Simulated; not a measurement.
# K2Pd: symmetry broken, then relaxed

This session takes K2Pd and sets out to relax the cell, disturb the structure and relax it again and break the symmetry and see whether a relaxation comes back.

Program: an electronic-structure code. Level of theory: DFT PBEsol, scalar-relativistic, plane waves, PAW. These are calculated values, not measurements.

### Step 1. The system as given

Symmetry: P4/mmm, No. 123, tetragonal system. Conventional cell: a = 5.667 Å, b = 5.667 Å, c = 3.665 Å, α = 90.00°, β = 90.00°, γ = 90.00°. K (site symmetry mmm) has 4 Pd at 3.37 Å and 2 K at 3.67 Å as nearest neighbours. Pd (site symmetry 4/mmm) has 8 K at 3.37 Å and 2 Pd at 3.67 Å as nearest neighbours.

As a file:

```cif
data_structure
_symmetry_space_group_name_H-M 'P 1'
_symmetry_Int_Tables_number 1
_cell_length_a 5.6671
_cell_length_b 5.6671
_cell_length_c 3.6653
_cell_angle_alpha 90.000
_cell_angle_beta 90.000
_cell_angle_gamma 90.000
_cell_volume 117.71
loop_
_atom_site_label
_atom_site_type_symbol
_atom_site_fract_x
_atom_site_fract_y
_atom_site_fract_z
_atom_site_occupancy
K1 K 0.00000 0.50000 0.50000 1
K2 K 0.50000 0.00000 0.50000 1
Pd1 Pd 0.00000 0.00000 0.00000 1
```

Source of the structure: the Materials Project (structure only).

### Step 2. A first look at the start

The input, input.yaml:

```yaml
crystal:
  lattice:
    - [5.667087, 0.0, 0.0]
    - [0.0, 5.667087, 0.0]
    - [0.0, 0.0, 3.665316]
  atoms:
    - { symbol: K, position: [0.0, 0.5, 0.5] }
    - { symbol: K, position: [0.5, 0.0, 0.5] }
    - { symbol: Pd, position: [0.0, 0.0, 0.0] }
basis:
  ecutwfc: 420
kpoints:
  mp_grid: { grid: [4, 4, 6] }
hamiltonian:
  xc: pbesol
scf:
  occupations: { method: gaussian, width: 0.1 }
output:
  forces: true
  stress: true
  eigenvalues: true
```

Run with:

```console
$ dft run input.yaml --threads 1 --pin off --max-ram 2560MiB --backend cpu --events-out ev --progress --plain --runs-dir out
```

Output, shortened:

```text
[...]
SCF converged after 7 iterations
Free energy (F): -9938.042681 eV
[...]
E sigma→0 (E₀):  -9938.040219 eV
Entropy (-TS):   -0.004924 eV (-1.641 meV/atom)
Fermi energy:    4.823057 eV
[...]
--- Forces (eV/Å), atoms counted from 1 ---
  atom   1  K      0.00000000    -0.00000000     0.00000000
  atom   2  K      0.00000000    -0.00000000     0.00000000
  atom   3  Pd    -0.00000000    -0.00000000     0.00000000
[...]
--- Stress (GPa, compression-positive) ---
       -0.763080       0.000000       0.000000
        0.000000      -0.763080       0.000000
        0.000000       0.000000      -1.426607
  P = ⅓ Tr σ = -0.9843 GPa (-9.843 kbar)
--- Band table (eV; the first three rows and the last of 24) ---
  k-point 0: bands = ["-78.1052", "-43.9034", "-43.8926", "-43.8926", "-26.2576", "-26.2348", "-9.9405", "-9.9405", "-9.7041", "-9.7041", "-9.6777", "-9.6497", "1.8869", "2.9369", "3.1674", "3.2681", "3.5974", "3.5974", "5.7501", "7.2030", "7.2030", "8.4134"]
[...]
```

Run time: 7.2 s. Hardware: 1 thread of Intel Xeon at 2.50GHz (Skylake/Cascade Lake), shared host; peak memory 0.39 GiB.

Read-out: pressure -1.0 GPa, largest force 0.00 eV/Å, gap on this mesh none (metal). By this gap the next run takes a mesh of 8×8×12.

(Continued in part 2 of 3.)
